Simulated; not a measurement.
# NaCl: stress in a strained cell

NaCl is deformed so: equal xy, yz and zx engineering shear strains of -1 %. What stress and forces result, by LAPW, PAW and all-electron datasets made for the crystal?

Program: an electronic-structure code. Level of theory: DFT PBE, scalar-relativistic. These are calculated values, not measurements.

## (1) The starting structure

The structure is cubic, space group Pm-3m (No. 221). Conventional cell: a = 2.860 Å, b = 2.860 Å, c = 2.860 Å, α = 90.00°, β = 90.00°, γ = 90.00°. Na (site symmetry m-3m) is surrounded by 8 Cl at 2.48 Å. Around Cl (site symmetry m-3m) lie 8 Na at 2.48 Å.

As a file:

```
Na Cl
1.0
     2.86000    0.00000    0.00000
     0.00000    2.86000    0.00000
     0.00000    0.00000    2.86000
Na Cl
1 1
Direct
  0.00000 0.00000 0.00000
  0.50000 0.50000 0.50000
```

Atoms are numbered in the order of the input: Na1, Cl2.

## (2) After the deformation

Space group Pm-3m before, R-3m after.

## (3) Full-potential LAPW

Input file input.yaml:

```yaml
crystal:
  lattice:
    - [2.86, -0.0143, -0.0143]
    - [-0.0143, 2.86, -0.0143]
    - [-0.0143, -0.0143, 2.86]
  atoms:
    - { symbol: Na, position: [0.0, 0.0, 0.0] }
    - { symbol: Cl, position: [0.5, 0.5, 0.5] }
kpoints:
  mp_grid: { grid: [8, 8, 8] }
  band_path:
    path:
      - [0.0, 0.0, 0.0]
      - [0.5, 0.0, 0.0]
      - [0.5, -0.5, 0.5]
      - [0.4901240068, -0.5098759932, 0.4901240068]
      - [0.4901240068, 0.4901240068, 0.4901240068]
      - [0.0, 0.0, 0.0]
      - [0.5, -0.5, 0.0]
    npoints: 5
scf:
  occupations: { method: fermi_dirac, width: 0.02 }
hamiltonian:
  xc: pbe
  pseudopotentials: { kind: all_electron, lapw: { basis_error: 0.00025 } }
output:
  forces: true
  stress: true
  eigenvalues: true
```

Launch:

```bash
> dft run input.yaml --threads 1 --pin off --max-ram 3072MiB --backend cpu --events-out ev --progress --plain --runs-dir out
```

Standard output (excerpt; [...] marks lines left out):

```text
LAPW: plane waves up to 8.266 Å⁻¹, error target 2.5e-4 eV per atom; small_component_spin mean_spin; Na in spheres of 1.250 Å, 9 of its electrons in bands, Dirac shells []; Cl in spheres of 1.202 Å, 15 of its electrons in bands, Dirac shells []
[...]
Pseudopotentials: kind: all_electron
Pseudopotential: Na, LAPW, valence charge 9, Koelling and Harmon's equation, gaussian nucleus
Pseudopotential: Cl, LAPW, valence charge 15, Koelling and Harmon's equation, gaussian nucleus
Functional definition: PBE
[...]
Crystal: 2 atoms, lattice volume = 23.392 Å³
Basis set: ecut = 260.3464959220676 eV, 239 PW (Γ), exchange–correlation at level 2
Bands: 16, of which v1, the nominal top of the filled ones, is band 12 counted from 1 (11 counted from 0)
Symmetry: 12 space group operations
Space group: R-3m (ITA 166), of the structure as read, at distance tolerance 2.9e-5 Å
k-points: 65 of 512
[...]
SCF iter   1: F=—  HF=-16979.474648 eV  |F-HF|=—  |Δ(HF+E_count)|=         —  Δρ=3.77e-2  dr2=4.89e-1  ethr=2.04e-3  ⟨swp⟩=2.0  Hψ=7078  notcnv=0
[...]
the basis was enlarged: its passes take 1.9 MiB over the memory plan, 1 of 1 planned eigensolver slots
[...]
SCF iter   6: F=-16979.173850 eV  HF=-16979.173850 eV  |F-HF|=1.25e-7  |Δ(HF+E_count)|=   1.06e-6  Δρ=1.78e-5  dr2=3.73e-8  ethr=5.93e-9  ⟨swp⟩=3.0  Hψ=3273  notcnv=0
[...]
NSCF: frozen V_eff on 31 k-points
SCF converged after 6 iterations
Free energy (F): -16979.173850 eV
[...]
E sigma→0 (E₀):  -16979.173850 eV
Fermi energy:    12.876405 eV
[...]
--- Forces (eV/Å), atoms counted from 1 ---
  atom   1  Na    -0.00000000    -0.00000000     0.00000000
  atom   2  Cl     0.00000000     0.00000000    -0.00000000
[...]
--- Stress (GPa, compression-positive) ---
       64.974619       0.777444       0.777444
        0.777444      64.974619       0.777444
        0.777444       0.777444      64.974619
  P = ⅓ Tr σ = 64.9746 GPa (649.746 kbar)
--- Band table (eV; the first three rows and the last of 65) ---
  k-point 0: bands = ["-234.2908", "-173.1718", "-173.1718", "-173.1717", "-40.2090", "-12.0623", "-12.0544", "-12.0544", "-6.2619", "9.3940", "9.4513", "9.4513", "17.2781", "17.2781", "18.1256", "27.6544"]
[...]
```

Run time: 3 s. Hardware: 1 thread of AMD EPYC 9B45 (Zen 5), shared host; peak memory 0.36 GiB.

This run gives: pressure 64.97 GPa; gap 4.37 eV, direct at F.

## (4) PAW on the default files

Input file input.yaml:

```yaml
crystal:
  lattice:
    - [2.86, -0.0143, -0.0143]
    - [-0.0143, 2.86, -0.0143]
    - [-0.0143, -0.0143, 2.86]
  atoms:
    - { symbol: Na, position: [0.0, 0.0, 0.0] }
    - { symbol: Cl, position: [0.5, 0.5, 0.5] }
kpoints:
  mp_grid: { grid: [8, 8, 8] }
scf:
  occupations: { method: fermi_dirac, width: 0.02 }
hamiltonian:
  xc: pbe
  pseudopotentials: { kind: paw }
output:
  forces: true
  stress: true
  eigenvalues: true
  efg: { contact_densities: true }
```

Launch:

```bash
> dft run input.yaml --threads 1 --pin off --max-ram 3072MiB --backend cpu --events-out ev --progress --plain --runs-dir out
```

Standard output (excerpt; [...] marks lines left out):

```text
[...]
Pseudopotentials: kind: paw
Pseudopotential: Na, paw, valence charge 9, recommended cutoff 420 eV (normal)
Pseudopotential: Cl, paw, valence charge 7, recommended cutoff 420 eV (normal)
[... 1 set-up line as earlier in the session ...]
[...]
Crystal: 2 atoms, lattice volume = 23.392 Å³
Basis set: ecut = 420 eV, 461 PW (Γ), exchange–correlation on 40×40×40 points (8 copies of the dense FFT grid, shifted against one another)
Bands: 12, of which v1, the nominal top of the filled ones, is band 8 counted from 1 (7 counted from 0)
[... 2 set-up lines as earlier in the session ...]
k-points: 65 of 512
[...]
SCF iter   1: F=—  HF=-2566.983329 eV  |F-HF|=—  |Δ(HF+E_count)|=         —  Δρ=8.67e-4  dr2=1.21e-4  ethr=1.77e-3  ⟨swp⟩=6.9  Hψ=5070  notcnv=0
[...]
Fermi energy:    12.506899 eV
[...]
--- Forces (eV/Å), atoms counted from 1 ---
  atom   1  Na    -0.00000000     0.00000000     0.00000000
  atom   2  Cl     0.00000000     0.00000000    -0.00000000
[...]
--- Stress (GPa, compression-positive) ---
       64.954008       0.774247       0.774247
        0.774247      64.954008       0.774247
        0.774247       0.774247      64.954008
  P = ⅓ Tr σ = 64.9540 GPa (649.540 kbar)
--- PAW observables at the nuclei: V_zz in 10²¹ V/m², potentials from the cell's mean, atoms counted from 1 ---
  atom   1  Na V_zz =    -0.205411   η = 0.0000   by run symmetry: allowed
            electrostatic potential = -983.191222 V   contact ρ = 5905.653364 e/Å³
  atom   2  Cl V_zz =    -0.071923   η = 0.0000   by run symmetry: allowed
            electrostatic potential = -1780.953023 V   contact ρ = 24092.561233 e/Å³
--- Band table (eV; the first three rows and the last of 65) ---
  k-point 0: bands = ["-40.5589", "-12.4095", "-12.4017", "-12.4017", "-6.6290", "9.0241", "9.0815", "9.0815", "16.9068", "16.9068", "17.7610", "27.2787"]
[...]
```

Run time: 0.88 s. Hardware: 1 thread of AMD EPYC 9B45 (Zen 5), shared host; peak memory 0.37 GiB.

Read from it: pressure 64.95 GPa; gap on the k mesh 4.37 eV; Vzz Na1 -0.21 (η = 0.00), Cl2 -0.07 (η = 0.00) (10²¹ V/m²).

## (5) All-electron PAW on datasets made for the crystal

input.yaml: that of step 4 with these lines changed.

```diff
@@ -14,3 +14,3 @@
   xc: pbe
-  pseudopotentials: { kind: paw }
+  pseudopotentials: { kind: all_electron, datasets: crystal }
 output:
```

Launch:

```bash
> dft run input.yaml --threads 1 --pin off --max-ram 3072MiB --backend cpu --events-out ev --progress --plain --runs-dir out
```

Standard output (excerpt; [...] marks lines left out):

```text
[...]
[... 1 set-up line as earlier in the session ...]
Pseudopotential: Na, paw, valence charge 9, recommended cutoff 300 eV (normal), Koelling and Harmon's equation, gaussian nucleus
Pseudopotential: Cl, paw, valence charge 7, recommended cutoff 300 eV (normal), Koelling and Harmon's equation, gaussian nucleus
[... 1 set-up line as earlier in the session ...]
[...]
Crystal: 2 atoms, lattice volume = 23.392 Å³
Basis set: ecut = 300 eV, 257 PW (Γ), exchange–correlation on 36×36×36 points (8 copies of the dense FFT grid, shifted against one another)
Bands: 12, of which v1, the nominal top of the filled ones, is band 8 counted from 1 (7 counted from 0)
[... 2 set-up lines as earlier in the session ...]
k-points: 65 of 512
[...]
--- Forces (eV/Å), atoms counted from 1 ---
  atom   1  Na     0.00000000    -0.00000000     0.00000000
  atom   2  Cl     0.00000000     0.00000000     0.00000000
[...]
--- Stress (GPa, compression-positive) ---
       64.976329       0.777922       0.777922
        0.777922      64.976329       0.777922
        0.777922       0.777922      64.976329
  P = ⅓ Tr σ = 64.9763 GPa (649.763 kbar)
--- PAW observables at the nuclei: V_zz in 10²¹ V/m², potentials from the cell's mean, atoms counted from 1 ---
  atom   1  Na V_zz =    -0.205260   η = 0.0000   by run symmetry: allowed
            electrostatic potential = -983.050265 V   contact ρ = 5908.471676 e/Å³
  atom   2  Cl V_zz =    -0.072790   η = 0.0000   by run symmetry: allowed
            electrostatic potential = -1780.616967 V   contact ρ = 24117.421132 e/Å³
--- Band table (eV; the first three rows and the last of 65) ---
  k-point 0: bands = ["-40.2086", "-12.0620", "-12.0540", "-12.0540", "-6.2618", "9.3940", "9.4514", "9.4514", "17.2783", "17.2783"]
[...]
```

Run time: 2.8 s. Hardware: 1 thread of AMD EPYC 9B45 (Zen 5), shared host; peak memory 0.46 GiB.

In short: pressure 64.98 GPa; gap on the k mesh 4.37 eV; Vzz Na1 -0.21 (η = 0.00), Cl2 -0.07 (η = 0.00) (10²¹ V/m²).

## (6) Side by side

Stress (GPa, compression positive):

```
          method     xx     yy     zz    yz    xz    xy
            LAPW  64.97  64.97  64.97  0.78  0.78  0.78
             PAW  64.95  64.95  64.95  0.77  0.77  0.77
crystal datasets  64.98  64.98  64.98  0.78  0.78  0.78
```

```
          method  pressure (GPa)  gap on the k mesh (eV)  Vzz Na1 (10²¹ V/m²)  Vzz Cl2 (10²¹ V/m²)  SCF cycles, all passes
            LAPW           64.97                    4.37                    –                    –                       6
             PAW           64.95                    4.37                -0.21                -0.07                       6
crystal datasets           64.98                    4.37                -0.21                -0.07                      10
```

## (7) Results

| quantity | value |
| --- | --- |
| pressure | LAPW 64.97, PAW 64.95, crystal datasets 64.98 GPa |
| largest shear or deviatoric stress (LAPW) | 0.78 GPa |

The largest part of the stress beyond the pressure is 0.78 GPa in size; the atoms are carried along and not relaxed. No run of the undeformed cell stands beside it, so the pressure holds what the given cell had before the change. PAW: stress within 0.02 GPa of LAPW. Crystal datasets: stress within 0.01 GPa of LAPW.
